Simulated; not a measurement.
# An interface of Ag on ZnS

The task, for ZnS: strain Ag to the base's plane, then build the interface, and read its line-up and energy.

Method: DFT PBE, scalar-relativistic, plane waves, PAW.

3 further runs of the same task are left out: 3 set aside as unsound or not needed. Runs told in other sessions of the task aren't counted.

## (1) The structure to begin with

The structure is cubic, space group F-43m (No. 216). Conventional cell: a = 5.442 Å, b = 5.442 Å, c = 5.442 Å, α = 90.00°, β = 90.00°, γ = 90.00°. Zn (site symmetry -43m) is surrounded by 4 S at 2.36 Å. S (site symmetry -43m) is surrounded by 4 Zn at 2.36 Å.

Structure file:

```cif
data_structure
_symmetry_space_group_name_H-M 'P 1'
_symmetry_Int_Tables_number 1
_cell_length_a 3.8483
_cell_length_b 3.8483
_cell_length_c 3.8483
_cell_angle_alpha 60.000
_cell_angle_beta 60.000
_cell_angle_gamma 60.000
_cell_volume 40.30
loop_
_atom_site_label
_atom_site_type_symbol
_atom_site_fract_x
_atom_site_fract_y
_atom_site_fract_z
_atom_site_occupancy
Zn1 Zn 0.00000 0.00000 0.00000 1
S1 S 0.75000 0.75000 0.75000 1
```

It goes back to an entry of the Materials Project.

This cell was relaxed beforehand with the same method: volume 20.15 Å³/atom, gap on the mesh 2.02 eV.

## (2) Band edges and mean potential of the bulk

File input.yaml:

```yaml
crystal:
  lattice:
    - [0.0, 2.721154304, 2.721154304]
    - [2.721154304, 0.0, 2.721154304]
    - [2.721154304, 2.721154304, 0.0]
  atoms:
    - { symbol: Zn, position: [0.0, 0.0, 0.0] }
    - { symbol: S, position: [0.75, 0.75, 0.75] }
basis:
  ecutwfc: 420
kpoints:
  mp_grid: { grid: [10, 10, 10] }
  band_path: { path: [VBM, CBM], npoints: 2 }
hamiltonian:
  xc: pbe
scf:
  occupations: { method: gaussian, width: 0.02 }
output:
  forces: true
  stress: true
  eigenvalues: true
```

The run is started by

```
$ dft run input.yaml --threads 8 --pin off --max-ram 20480MiB --backend cpu --events-out ev --progress --plain --runs-dir out
```

Log, cut to the lines that bear on the results:

```text
Warning: RAYON_NUM_THREADS=8 ignored (pool sized by the plan → 8); use --threads N
[...]
Pseudopotentials: kind: paw
Pseudopotential: Zn, paw, valence charge 12, recommended cutoff 420 eV (normal), Zn.paw
Pseudopotential: S, paw, valence charge 6, recommended cutoff 420 eV (normal), S.paw
Functional definition: PBE
[...]
Crystal: 2 atoms, lattice volume = 40.299 Å³
Basis set: ecut = 420 eV, 749 PW (Γ), exchange–correlation on 54×54×54 points (8 copies of the dense FFT grid, shifted against one another)
Bands: 13, of which v1, the nominal top of the filled ones, is band 9 counted from 1 (8 counted from 0)
Symmetry: 24 space group operations
Space group: F-43m (ITA 216), of the structure as read, at distance tolerance 3.4e-5 Å
[...]
NSCF: frozen V_eff on 2 k-points
NSCF: frozen V_eff on 2 k-points
NSCF: frozen V_eff on 2 k-points
NSCF: frozen V_eff on 3 k-points
SCF converged after 6 iterations
Free energy (F): -4222.734423 eV
[...]
E sigma→0 (E₀):  -4222.734423 eV
Fermi energy:    6.523434 eV
[...]
--- Forces (eV/Å), atoms counted from 1 ---
  atom   1  Zn    -0.00000000     0.00000000    -0.00000000
  atom   2  S      0.00000000    -0.00000000    -0.00000000
[...]
--- Stress (GPa, compression-positive) ---
        0.049228       0.000000      -0.000000
        0.000000       0.049228       0.000000
       -0.000000       0.000000       0.049228
  P = ⅓ Tr σ = 0.0492 GPa (0.492 kbar)
--- Band table (eV; the first three rows and the last of 47) ---
  k-point 0: bands = ["-7.4829", "-0.7396", "-0.7396", "-0.7396", "-0.2644", "-0.2644", "5.5143", "5.5143", "5.5143", "7.5323", "11.8986", "11.8986", "11.8986"]
[...]
```


This run fixes the bulk's energy and where its band edges lie against its mean electrostatic potential. Its energy with the smearing taken to zero: -2111.3672 eV/atom.

(Continued in part 2 of 4.)

Time and hardware: 7 of the runs behind this (inputs of 2 to 42 atoms) took 1.3 s to 36 min of wall time each (median 5.1 s), on 8 threads of Intel Xeon 6975P-C (Granite Rapids) or Intel Xeon at 2.7 GHz. Of these: PBE single point (2 runs, 2 to 3 atoms), 1.6 to 2.6 s each; PBE cell relaxation (4 runs, 2 to 42 atoms), 5.1 s to 36 min each. The times give a sense of scale, and aren't a controlled comparison. The hosts were shared, and the program was a development build.
